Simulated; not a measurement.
# Ti2O (001): surface energy and levels, part 2 of 3

The task, for Ti2O: compute energy, relaxation and work function or band edges of the (001) face.

DFT PBE, scalar-relativistic, plane waves, PAW.

### 4 All atoms of the slab relaxed

input.yaml, as its differences from that of step 3:

```diff
@@ -23,4 +23,11 @@
   forces: true
-  stress: true
   eigenvalues: true
+  write_density: true
+  write_potential: true
+  elf: true
+  volumetric_format: npy
+relax:
+  adjacent_minimum: "off"
+  f_tol: 0.02
+  max_steps: 60
 efield:
```

Started as:

```sh
> dft run input.yaml --threads 1 --pin off --max-ram 2560MiB --backend cpu --events-out ev --progress --plain --runs-dir out
```

The log of the run:

```text
Warning: RAYON_NUM_THREADS=1 ignored (pool sized by the plan → 1); use --threads N
Engine: dft, aarch64-unknown-linux-gnu
Pseudopotentials: kind: paw
Pseudopotential: O, paw, valence charge 6, recommended cutoff 420 eV (normal), O.paw
Pseudopotential: Ti, paw, valence charge 12, recommended cutoff 420 eV (normal), Ti.paw
Functional definition: PBE
  parameter kappa = 0.804
  parameter beta = 0.06672455060314922
  exchange = pbe_x(kappa = kappa, mu = beta*pi^2/3)
  correlation = pbe_c(beta = beta)
Crystal: 7 atoms, lattice volume = 189.141 Å³
Basis set: ecut = 420 eV, 3611 PW (Γ), exchange–correlation on 40×40×360 points (8 copies of the dense FFT grid, shifted against one another)
Bands: 40, of which v1, the nominal top of the filled ones, is band 33 counted from 1 (32 counted from 0)
Symmetry: 6 space group operations
k-points: 19 of 144 (time reversal used)
Non-local potential: O, projectors of the file, l = 0: 2, l = 1: 2, l = 2: 1
Non-local potential: Ti, projectors of the file, l = 0: 3, l = 1: 2, l = 2: 3, l = 3: 1
PAW form: soft (Blöchl's): semilocal exchange-correlation on the pseudo side does not see the compensation charge
PAW one-centre angular grid: O, 110 points (default); XC on 64 Gauss nodes
PAW one-centre angular grid: Ti, 590 points (default); XC on 64 Gauss nodes
Initial density: superposition of atomic densities (neutral atoms: chi_scale 0, normalization atom), corrected by the library's trained network
Initial wavefunctions: pseudopotential atomic-orbital guess
Functional: x = pbe(κ = 0.804, μ = 0.2195149727645171), c = pbe(β = 0.06672455060314922)
SCF iter   1: F=—  HF=-11705.645012 eV  |F-HF|=—  |Δ(HF+E_count)|=         —  Δρ=9.38e-3  dr2=3.41e-1  ethr=1.77e-3  p=-0.000 e·Å  D=-4.29e-14 V/Å  ΔV_dip=0.00 eV  dr2_dipole=2.81e-6  V_vac-E_F(+/−)=7.66/7.66 eV  ⟨swp⟩=7.2  Hψ=3449  notcnv=0
efield: sawtooth ramp at fractional position 0.9800 (placed from the atoms, in the widest stretch of the axis that holds none; the zero of the levels goes with the place), width 0.0400; the density the first Hamiltonian is built on has a dipole p = -0.000 e·Å; the dipole correction subtracts the counter field D = -4.29e-14 V/Å, which shifts the + side's vacuum level by +0.00 eV against the − side's; the planar-averaged density in the ramp window peaks in size at 5.3e-5 e/Å³
preconditioner: auto → LDOS  [metal: Δε(μ)=0.076 eV  Ē_g=7.150 eV  σ=0.100 eV  W_gap=0.40  n_scr=16 (ndim 8)  ℏωp=15.7 eV  f_vac=0.518  D(μ)=4.29/eV (n_scr^D=14)  β→1.0]
SCF iter   2: F=—  HF=-11705.624214 eV  |F-HF|=—  |Δ(HF+E_count)|=   2.08e-2  Δρ=6.88e-3  dr2=2.81e-1  ethr=5.16e-4  p=0.000 e·Å  D=7.94e-6 V/Å  ΔV_dip=-0.00 eV  dr2_dipole=2.40e-6  V_vac-E_F(+/−)=8.06/8.06 eV  ⟨swp⟩=2.4  Hψ=1314  notcnv=0  defer=34
SCF iter   3: F=—  HF=-11705.607237 eV  |F-HF|=—  |Δ(HF+E_count)|=   1.70e-2  Δρ=1.43e-3  dr2=9.74e-3  ethr=4.25e-4  p=0.000 e·Å  D=5.94e-6 V/Å  ΔV_dip=-0.00 eV  dr2_dipole=3.84e-7  V_vac-E_F(+/−)=8.03/8.03 eV  ⟨swp⟩=2.1  Hψ=968  notcnv=0  defer=34
SCF iter   4: F=—  HF=-11705.607554 eV  |F-HF|=—  |Δ(HF+E_count)|=   3.17e-4  Δρ=5.08e-4  dr2=6.06e-4  ethr=1.48e-5  p=0.000 e·Å  D=3.32e-7 V/Å  ΔV_dip=-0.00 eV  dr2_dipole=4.31e-8  V_vac-E_F(+/−)=8.06/8.06 eV  ⟨swp⟩=2.7  Hψ=1096  notcnv=0  defer=32
SCF iter   5: F=—  HF=-11705.607567 eV  |F-HF|=—  |Δ(HF+E_count)|=   1.37e-5  Δρ=2.61e-4  dr2=1.20e-4  ethr=9.19e-7  p=0.000 e·Å  D=1.12e-6 V/Å  ΔV_dip=-0.00 eV  dr2_dipole=4.88e-10  V_vac-E_F(+/−)=8.07/8.07 eV  ⟨swp⟩=2.4  Hψ=1066  notcnv=0  defer=32
SCF iter   6: F=—  HF=-11705.607562 eV  |F-HF|=—  |Δ(HF+E_count)|=   5.54e-6  Δρ=8.23e-5  dr2=2.37e-5  ethr=1.82e-7  p=0.000 e·Å  D=4.35e-7 V/Å  ΔV_dip=-0.00 eV  dr2_dipole=2.42e-10  V_vac-E_F(+/−)=8.07/8.07 eV  ⟨swp⟩=2.9  Hψ=1094  notcnv=0  defer=32
SCF iter   7: F=-11705.607570 eV  HF=-11705.607569 eV  |F-HF|=1.42e-6  |Δ(HF+E_count)|=   6.84e-6  Δρ=2.76e-5  dr2=1.04e-6  ethr=1.52e-8  p=-0.000 e·Å  D=-1.12e-7 V/Å  ΔV_dip=0.00 eV  dr2_dipole=1.37e-12  V_vac-E_F(+/−)=8.06/8.06 eV  ⟨swp⟩=23.4  Hψ=8178  notcnv=0
SCF 1 converged in 7 iterations: F = -11705.607570 eV  dr2 = 1.04e-6
relax step   1: F+E_penalty+E_count = -11705.60756993 eV  Δ(F+E_penalty+E_count) = +0.000e0 eV  max|allowed force component| = 5.580e0 eV/Å  Δτ_max = 0.0000 Å  (7 SCF iters, dr2 threshold 1.00e-5 eV, accepted)
Initial density: handed on by an earlier stage of this run
Initial wavefunctions: those handed on with the density
iter 1 solved again at ethr=2.46e-3 eV; its pass at ethr=3.10e-3 eV (dr2=1.62e0 eV) is discarded
SCF iter   1: F=—  HF=-11708.139664 eV  |F-HF|=—  |Δ(HF+E_count)|=         —  Δρ=2.18e-2  dr2=1.61e0  ethr=2.46e-3  p=-0.000 e·Å  D=-1.12e-7 V/Å  ΔV_dip=0.00 eV  dr2_dipole=9.15e-12  V_vac-E_F(+/−)=7.60/7.60 eV  ⟨swp⟩=1.0  Hψ=3366  notcnv=0  defer=22
efield: sawtooth ramp at fractional position 0.9800 (handed on by an earlier solve), width 0.0400; the density the first Hamiltonian is built on has a dipole p = -0.000 e·Å; the dipole correction subtracts the counter field D = -1.12e-7 V/Å, which shifts the + side's vacuum level by +0.00 eV against the − side's; the planar-averaged density in the ramp window peaks in size at 4.8e-6 e/Å³
preconditioner: auto → LDOS  [metal: Δε(μ)=0.062 eV  Ē_g=8.023 eV  σ=0.100 eV  W_gap=0.31  n_scr=16 (ndim 8)  ℏωp=15.7 eV  f_vac=0.518  D(μ)=3.50/eV (n_scr^D=14)  β→1.0]
SCF iter   2: F=—  HF=-11708.123566 eV  |F-HF|=—  |Δ(HF+E_count)|=   1.61e-2  Δρ=2.41e-2  dr2=1.91e0  ethr=2.44e-3  p=-0.000 e·Å  D=-4.89e-6 V/Å  ΔV_dip=0.00 eV  dr2_dipole=1.13e-12  V_vac-E_F(+/−)=4.91/4.91 eV  ⟨swp⟩=3.0  Hψ=1813  notcnv=0  defer=28
SCF iter   3: F=—  HF=-11707.867905 eV  |F-HF|=—  |Δ(HF+E_count)|=   2.56e-1  Δρ=2.39e-3  dr2=1.39e-2  ethr=2.44e-3  p=-0.000 e·Å  D=-2.36e-6 V/Å  ΔV_dip=0.00 eV  dr2_dipole=1.93e-9  V_vac-E_F(+/−)=5.87/5.87 eV  ⟨swp⟩=2.1  Hψ=1278  notcnv=0  defer=32
SCF iter   4: F=—  HF=-11707.866226 eV  |F-HF|=—  |Δ(HF+E_count)|=   1.68e-3  Δρ=7.84e-4  dr2=2.08e-3  ethr=2.10e-5  p=0.000 e·Å  D=4.84e-7 V/Å  ΔV_dip=-0.00 eV  dr2_dipole=8.76e-11  V_vac-E_F(+/−)=5.87/5.87 eV  ⟨swp⟩=2.9  Hψ=1389  notcnv=0  defer=32
SCF iter   5: F=—  HF=-11707.866299 eV  |F-HF|=—  |Δ(HF+E_count)|=   7.24e-5  Δρ=3.35e-4  dr2=3.03e-4  ethr=3.15e-6  p=0.000 e·Å  D=7.16e-7 V/Å  ΔV_dip=-0.00 eV  dr2_dipole=6.35e-10  V_vac-E_F(+/−)=5.85/5.85 eV  ⟨swp⟩=2.2  Hψ=996  notcnv=0  defer=32
SCF iter   6: F=-11707.866293 eV  HF=-11707.866298 eV  |F-HF|=4.74e-6  |Δ(HF+E_count)|=   1.19e-6  Δρ=8.90e-5  dr2=1.15e-5  ethr=1.52e-7  p=-0.000 e·Å  D=-3.48e-7 V/Å  ΔV_dip=0.00 eV  dr2_dipole=7.72e-12  V_vac-E_F(+/−)=5.85/5.85 eV  ⟨swp⟩=23.5  Hψ=8561  notcnv=0
SCF 2 converged in 6 iterations: F = -11707.866293 eV  dr2 = 1.15e-5
  Residual-converged pass: ⟨swp⟩=1.0  Hψ=836  notcnv=0  max |occ|·‖R‖ = 7.0e-9 eV (tolerance 1.0e-8 eV)  dr2=1.15e-5  dr2_onsite=6.29e-7  max |Δocc| = 1.2e-10
relax step   2: F+E_penalty+E_count = -11707.86629288 eV  Δ(F+E_penalty+E_count) = -2.259e0 eV  max|allowed force component| = 1.613e0 eV/Å  Δτ_max = 0.1946 Å  (6 SCF iters, dr2 threshold 1.00e-4 eV, accepted)
iter 1 solved again at ethr=7.37e-4 eV; its pass at ethr=3.10e-3 eV (dr2=4.86e-1 eV) is discarded
SCF iter   1: F=—  HF=-11708.199486 eV  |F-HF|=—  |Δ(HF+E_count)|=         —  Δρ=1.22e-2  dr2=4.89e-1  ethr=7.37e-4  p=-0.000 e·Å  D=-3.49e-7 V/Å  ΔV_dip=0.00 eV  dr2_dipole=4.89e-11  V_vac-E_F(+/−)=5.91/5.91 eV  ⟨swp⟩=1.2  Hψ=2996  notcnv=0  defer=28
efield: sawtooth ramp at fractional position 0.9800 (handed on by an earlier solve), width 0.0400; the density the first Hamiltonian is built on has a dipole p = -0.000 e·Å; the dipole correction subtracts the counter field D = -3.49e-7 V/Å, which shifts the + side's vacuum level by +0.00 eV against the − side's; the planar-averaged density in the ramp window peaks in size at 3.9e-6 e/Å³
preconditioner: auto → LDOS  [metal: Δε(μ)=0.034 eV  Ē_g=8.232 eV  σ=0.100 eV  W_gap=0.19  n_scr=16 (ndim 8)  ℏωp=15.7 eV  f_vac=0.538  D(μ)=3.92/eV (n_scr^D=14)  β→1.0]
SCF iter   2: F=—  HF=-11708.115576 eV  |F-HF|=—  |Δ(HF+E_count)|=   8.39e-2  Δρ=8.27e-3  dr2=1.49e-1  ethr=7.37e-4  p=0.000 e·Å  D=8.91e-7 V/Å  ΔV_dip=-0.00 eV  dr2_dipole=3.66e-11  V_vac-E_F(+/−)=4.55/4.55 eV  ⟨swp⟩=2.8  Hψ=1258  notcnv=0  defer=28
SCF iter   3: F=—  HF=-11708.069097 eV  |F-HF|=—  |Δ(HF+E_count)|=   4.65e-2  Δρ=1.85e-3  dr2=8.75e-3  ethr=2.26e-4  p=0.000 e·Å  D=5.56e-7 V/Å  ΔV_dip=-0.00 eV  dr2_dipole=1.02e-12  V_vac-E_F(+/−)=5.12/5.12 eV  ⟨swp⟩=2.0  Hψ=1278  notcnv=0  defer=38
SCF iter   4: F=—  HF=-11708.067956 eV  |F-HF|=—  |Δ(HF+E_count)|=   1.14e-3  Δρ=8.53e-4  dr2=1.62e-3  ethr=1.33e-5  p=0.000 e·Å  D=2.89e-7 V/Å  ΔV_dip=-0.00 eV  dr2_dipole=1.44e-12  V_vac-E_F(+/−)=5.06/5.06 eV  ⟨swp⟩=2.8  Hψ=1122  notcnv=0  defer=39
SCF iter   5: F=—  HF=-11708.067750 eV  |F-HF|=—  |Δ(HF+E_count)|=   2.06e-4  Δρ=1.46e-4  dr2=4.42e-5  ethr=2.45e-6  p=0.000 e·Å  D=7.83e-7 V/Å  ΔV_dip=-0.00 eV  dr2_dipole=4.40e-12  V_vac-E_F(+/−)=5.07/5.07 eV  ⟨swp⟩=2.7  Hψ=1103  notcnv=0  defer=39
SCF iter   6: F=-11708.067776 eV  HF=-11708.067774 eV  |F-HF|=1.92e-6  |Δ(HF+E_count)|=   2.44e-5  Δρ=4.63e-5  dr2=3.28e-6  ethr=6.70e-8  p=-0.000 e·Å  D=-6.73e-7 V/Å  ΔV_dip=0.00 eV  dr2_dipole=6.22e-12  V_vac-E_F(+/−)=5.07/5.07 eV  ⟨swp⟩=23.3  Hψ=8405  notcnv=0
SCF 3 converged in 6 iterations: F = -11708.067776 eV  dr2 = 3.28e-6
relax step   3: F+E_penalty+E_count = -11708.06777618 eV  Δ(F+E_penalty+E_count) = -2.015e-1 eV  max|allowed force component| = 3.875e-1 eV/Å  Δτ_max = 0.1947 Å  (6 SCF iters, dr2 threshold 1.00e-4 eV, accepted)
[... 8 lines left out ...]
relax step   4: F+E_penalty+E_count = -11708.07753215 eV  Δ(F+E_penalty+E_count) = -9.756e-3 eV  max|allowed force component| = 6.887e-2 eV/Å  Δτ_max = 0.0194 Å  (5 SCF iters, dr2 threshold 9.38e-6 eV, accepted)
SCF iter   1: F=—  HF=-11708.078876 eV  |F-HF|=—  |Δ(HF+E_count)|=         —  Δρ=1.35e-3  dr2=1.11e-2  ethr=5.55e-4  p=-0.000 e·Å  D=-1.02e-8 V/Å  ΔV_dip=0.00 eV  dr2_dipole=8.90e-11  V_vac-E_F(+/−)=5.07/5.07 eV  ⟨swp⟩=2.0  Hψ=1207  notcnv=0  defer=17
efield: sawtooth ramp at fractional position 0.9800 (handed on by an earlier solve), width 0.0400; the density the first Hamiltonian is built on has a dipole p = -0.000 e·Å; the dipole correction subtracts the counter field D = -1.02e-8 V/Å, which shifts the + side's vacuum level by +0.00 eV against the − side's; the planar-averaged density in the ramp window peaks in size at 2.7e-6 e/Å³
preconditioner: auto → LDOS  [metal: Δε(μ)=0.035 eV  Ē_g=8.334 eV  σ=0.100 eV  W_gap=0.19  n_scr=16 (ndim 8)  ℏωp=15.7 eV  f_vac=0.537  D(μ)=4.00/eV (n_scr^D=14)  β→1.0]
SCF iter   2: F=—  HF=-11708.078477 eV  |F-HF|=—  |Δ(HF+E_count)|=   3.99e-4  Δρ=4.74e-4  dr2=3.53e-4  ethr=1.68e-5  p=0.000 e·Å  D=9.36e-7 V/Å  ΔV_dip=-0.00 eV  dr2_dipole=1.31e-11  V_vac-E_F(+/−)=5.09/5.09 eV  ⟨swp⟩=2.0  Hψ=1033  notcnv=0  defer=16
SCF iter   3: F=—  HF=-11708.078398 eV  |F-HF|=—  |Δ(HF+E_count)|=   7.86e-5  Δρ=3.04e-4  dr2=1.29e-4  ethr=5.34e-7  p=0.000 e·Å  D=2.57e-7 V/Å  ΔV_dip=-0.00 eV  dr2_dipole=3.24e-11  V_vac-E_F(+/−)=5.08/5.08 eV  ⟨swp⟩=2.8  Hψ=1436  notcnv=0  defer=16
SCF iter   4: F=—  HF=-11708.078364 eV  |F-HF|=—  |Δ(HF+E_count)|=   3.46e-5  Δρ=5.83e-5  dr2=5.79e-6  ethr=1.96e-7  p=0.000 e·Å  D=2.29e-8 V/Å  ΔV_dip=-0.00 eV  dr2_dipole=6.48e-12  V_vac-E_F(+/−)=5.08/5.08 eV  ⟨swp⟩=2.1  Hψ=1278  notcnv=0  defer=16
SCF iter   5: F=—  HF=-11708.078395 eV  |F-HF|=—  |Δ(HF+E_count)|=   3.17e-5  Δρ=1.71e-5  dr2=4.26e-7  ethr=8.78e-9  p=0.000 e·Å  D=7.38e-8 V/Å  ΔV_dip=-0.00 eV  dr2_dipole=3.57e-13  V_vac-E_F(+/−)=5.08/5.08 eV  ⟨swp⟩=2.9  Hψ=1235  notcnv=0  defer=16
SCF iter   6: F=-11708.078396 eV  HF=-11708.078396 eV  |F-HF|=9.68e-8  |Δ(HF+E_count)|=   6.92e-7  Δρ=6.17e-6  dr2=4.78e-8  ethr=1.52e-10  p=0.000 e·Å  D=5.66e-8 V/Å  ΔV_dip=-0.00 eV  dr2_dipole=8.79e-14  V_vac-E_F(+/−)=5.08/5.08 eV  ⟨swp⟩=18.5  Hψ=6410  notcnv=0
SCF 5 converged in 6 iterations: F = -11708.078396 eV  dr2 = 4.78e-8
relax step   5: F+E_penalty+E_count = -11708.07839603 eV  Δ(F+E_penalty+E_count) = -8.639e-4 eV  max|allowed force component| = 1.554e-2 eV/Å  Δτ_max = 0.0132 Å  (6 SCF iters, accepted)
WARN: The output density's exchange-correlation potential varies sharply where the density is thin. Do not read a vacuum level from v_tot or v_xc, or from such a field of the output density. On a cell that repeats whose density bears no net charge and no dipole along the vacuum's axis use v_es (v_loc + v_h of the components); under efield.dipole_correction with no amplitude use v_es + v_field, which holds any external_charges[].barrier, or the levels of the report's work_function block, which leave it out; under a non-zero efield.amplitude the vacuum is tilted and has no level; on a cell that repeats and bears such a dipole with no correction it is tilted too, and efield.dipole_correction with no amplitude gives each side of its ramp a level where efield: is served; in a cell that repeats whose density bears a net charge (total_charge, or a fill off its count) it is curved and has none; of a slab under crystal.periodic whose density bears no net charge use v_es, which has a level on each side, short of where the two are joined; of another it falls or rises all the way out and has none; of a slab beside external_charges read slab_vacuum_level instead, which it has where they leave it neutral. The grid or the basis barely resolves most such structure, and the values can differ between equally converged runs; as a rule a tighter scf.convergence.dr2_threshold does not remove it. Where the density itself ripples (under the LDA too) a higher basis.ecutwfc lessens it. The files hold the spikes' plane waves up to the density's cutoff. Files: v_tot_of_output_density and the like, and their columns of v_z.tsv (output.write_potential); v_xc_of_output_density and the like, and their columns of v_comp_z.tsv (output.write_potential_components). Measured: with its Gaussian average of σ = 0.25 Å subtracted twice, the exchange-correlation potential is over 0.1 eV at 41 of the grid points where the equally averaged density (valence and model cores) is under 1e-3 e/Å³, and 0.262 eV at the most among them, at an averaged density of 3.9e-8 e/Å³. The input density's (outcome.potential() and, of a run that writes arrays, v_tot and v_xc) is over 0.1 eV, so measured, at 429 points of its own thin density, 0.205 eV at the most. See output.write_potential in the manual, Limitations
SCF converged after 6 iterations
Free energy (F): -11708.078396 eV
Harris-Foulkes:  -11708.078396 eV  (|F-HF|=9.68e-8)
Internal energy: -11708.058281 eV  (E = F + TS)
E sigma→0 (E₀):  -11708.068338 eV
Entropy (-TS):   -0.020115 eV (-2.874 meV/atom)
Fermi energy:    3.176963 eV
Dipole field:    D = 0.000000 V/Å  (p = 0.000000 e·Å, saw-weighted, corrected)
Work function:   Φ+ = 5.0840 eV   Φ− = 5.0840 eV
Levels:          The Fermi level and band energies are counted from a zero that moves with the ramp; work functions are not
--- Per-component energies (eV) ---
  E_band       = -1284.479284
  E_kinetic    = 1621.157701
  E_local      = -73361.185825  (includes V_loc(G=0)·N_el)
  E_nonlocal   = 170.952067
  E_hartree    = 35923.147417
  E_xc         = -614.374783
  E_vxc        = -774.597376  (∫ρ·V_xc dr)
  E_paw        = -4662.710965  (= ΣΔE_a)
  E_vpaw       = -787.114184  (= ΣTr[D̂ρ^β])
  E_aug_tail   = 0.007822  (compensation charges beyond the density's cutoff)
  E_efield     = 0.000000  (sawtooth field / dipole correction)
  E_vefield    = 0.000000  (∫n·V_field dr)
  E_ewald      = 29214.948284
  E_smearing   = -0.020115  (= −TS)
  E_closure    = -0.000000  (closes the sum)
  Σ components = -11708.078396   (vs F -11708.078396, Δ=0.00e0)
--- Forces (eV/Å), atoms counted from 1 ---
  atom   1  O      0.00000000     0.00000000     0.01423973
  atom   2  Ti     0.00000000    -0.00000000    -0.01554030
  atom   3  Ti     0.00000000     0.00000000     0.00533423
  atom   4  O      0.00000000     0.00000000    -0.00000023
  atom   5  Ti    -0.00000000    -0.00000000    -0.00533241
  atom   6  Ti     0.00000000     0.00000000     0.01553591
  atom   7  O     -0.00000000    -0.00000000    -0.01423714
  max |Σ_I F_I| component: 2.10e-7 eV/Å
--- Band table (eV; the first three rows and the last of 19) ---
  k-point 0: bands = ["-54.1434", "-54.1431", "-53.8515", "-53.7988", "-30.4898", "-30.4196", "-30.2296", "-30.2200", "-30.2200", "-30.2199", "-30.2199", "-29.9106", "-29.9106", "-29.8994", "-29.8842", "-29.8842", "-17.9652", "-16.2913", "-16.2909", "-4.7381", "-3.1289", "-3.1289", "-2.7182", "-2.6870", "-2.2081", "-2.2081", "-2.2068", "-2.2068", "0.1760", "1.1978", "2.8291", "3.6182", "3.6182", "3.8064", "4.4671", "4.4671", "4.5872", "4.5872", "4.8415", "4.8415"]
  k-point 1: bands = ["-54.1383", "-54.1381", "-53.8463", "-53.7953", "-30.4767", "-30.4149", "-30.2840", "-30.2596", "-30.2281", "-30.2280", "-30.2061", "-29.9447", "-29.9207", "-29.9096", "-29.8961", "-29.8878", "-17.9379", "-16.2534", "-16.2531", "-4.6477", "-3.3258", "-3.1443", "-2.6285", "-2.6071", "-2.3160", "-2.3110", "-2.1686", "-2.1673", "0.3820", "1.2194", "2.9190", "3.1519", "3.7237", "3.9999", "4.2320", "4.2783", "4.6274", "4.6950", "4.8792", "4.9088"]
  k-point 2: bands = ["-54.1245", "-54.1243", "-53.8322", "-53.7859", "-30.4450", "-30.4239", "-30.3889", "-30.3433", "-30.2500", "-30.2498", "-30.2160", "-30.0271", "-29.9706", "-29.9460", "-29.8998", "-29.8956", "-17.8656", "-16.1537", "-16.1536", "-4.4156", "-3.7750", "-3.1896", "-2.6291", "-2.6227", "-2.3073", "-2.2965", "-2.0661", "-2.0649", "0.8084", "1.2869", "2.6086", "3.0984", "3.6241", "3.9727", "4.0449", "4.2214", "4.5361", "4.7064", "4.7296", "5.0262"]
  k-point 18: bands = ["-54.0579", "-54.0579", "-53.7521", "-53.7521", "-30.7069", "-30.7056", "-30.5472", "-30.5472", "-30.3429", "-30.3148", "-30.3148", "-30.1724", "-30.1724", "-30.1682", "-29.9598", "-29.9598", "-17.5555", "-15.7441", "-15.7440", "-4.4330", "-4.4330", "-3.6810", "-2.7955", "-2.7955", "-1.6305", "-1.6305", "-1.3704", "-1.3633", "2.1598", "2.1598", "2.2085", "2.4071", "2.4071", "2.5570", "4.3919", "4.3919", "4.8725", "5.1027", "5.1027", "5.3683"]
--- Relaxed structure (5 steps of the walk, 5 accepted, 0 SCFs on fresh bases) ---
  F+E_penalty+E_count = -11708.07839603 eV   max|allowed force component| = 1.554e-2 eV/Å
  atoms:
    - { symbol: O, position: [-1.2486029941012174e-17, -2.285102075530613e-18, 0.3176922361502078] }
    - { symbol: Ti, position: [0.6666666666666667, 0.3333333333333333, 0.35213395400595243] }
    - { symbol: Ti, position: [0.33333333333333337, 0.6666666666666666, 0.45003479043913447] }
    - { symbol: O, position: [1.0425812625408719e-24, 1.908056133650482e-25, 0.49999999891904734] }
    - { symbol: Ti, position: [0.6666666666666667, 0.3333333333333333, 0.5499652045670808] }
    - { symbol: Ti, position: [0.33333333333333337, 0.6666666666666666, 0.6478660537081841] }
    - { symbol: O, position: [1.2486031522215555e-17, 2.2851023649109163e-18, 0.682307762210394] }
```

Run time: 1.8 min. Hardware: 1 thread of Arm Neoverse V1, shared host; peak memory 0.43 GiB.

The steps of the relaxation:

```csv
step,E - E(step 1) (eV/cell),largest force component (eV/Å)
1,0.0000,5.5800
2,-2.2587,1.6132
3,-2.4602,0.3875
4,-2.4700,0.0689
5,-2.4708,0.0155
```

Step 1 is the start.

Read from this run: work function 5.08 eV.

Plane-averaged electrostatic potential energy of an electron across the slab, counted from the Fermi level:

(z (Å), V (eV)): (1.91, 5.08), (2.46, 5.08), (2.73, 5.08), (3.28, 5.08), (3.55, 5.08), (4.10, 5.08), (4.38, 5.08), (4.92, 5.08), (5.20, 5.08), (5.74, 5.07), (6.29, 4.97), (6.56, 4.78), (7.11, 2.88), (7.38, -1.98), (7.93, -11.99), (8.20, -14.06), (8.75, -12.92), (9.02, -10.53), (9.57, -1.09), (9.84, 0.80), (10.39, -4.48), (10.94, -12.30), (11.21, -12.68), (11.76, -8.86), (12.03, -8.83), (12.58, -8.83), (12.85, -8.86), (13.40, -12.68), (13.67, -12.30), (14.22, -4.48), (14.77, 0.80), (15.04, -1.09), (15.59, -10.53), (15.86, -12.92), (16.41, -14.06), (16.68, -11.99), (17.23, -1.98), (17.50, 2.88), (18.05, 4.78), (18.32, 4.97), (18.87, 5.07), (19.42, 5.08), (19.69, 5.08), (20.24, 5.08), (20.51, 5.08), (21.06, 5.08), (21.33, 5.08), (21.88, 5.08), (22.15, 5.08), (22.70, 5.08)

Density in a lattice plane of the grid's cell (edges 2.98 and 24.61 Å, at 0.000 of the third edge), which holds O.

Ten even steps from '0' (0.00 e/Å³) to '9' (7.65 e/Å³):
```
000000
000000
000000
000000
000000
510001
100000
000000
000000
940004
000000
000000
100000
510001
000000
000000
000000
000000
000000
000000
```
Columns run along the first of these edges and rows up along the second, over one cell in 6 and 20 even steps from the bottom left corner. Atoms in the plane (fractional): O at (1.00, 0.32), O at (0.00, 0.50), O at (0.00, 0.68).

ELF in the same plane.

Ten even steps from ' ' (0.00) to '@' (0.83):
```
            
            
            
            
::..      ..
@@@@++  ++@@
%%++..--..++
**++++==++++
::....--....
::@@++..++@@
::....--....
**++++==++++
%%++..--..++
@@@@++  ++@@
::..      ..
            
            
            
            
            
```
Columns run along the first of these edges and rows up along the second, over one cell in 6 and 20 even steps from the bottom left corner. Atoms in the plane (fractional): O at (1.00, 0.32), O at (0.00, 0.50), O at (0.00, 0.68).

Both are smooth fields of the valence electrons: close to the nuclei they are not physical.

Outside the cores ELF peaks at 0.85 beside O, off the lines to its neighbours, 0.7 Å from O; 0.82 in the shell around O, 0.6 Å from O; 0.81 between the atoms, 1.8 Å from Ti.

(Part 2 of 3 ends here.)
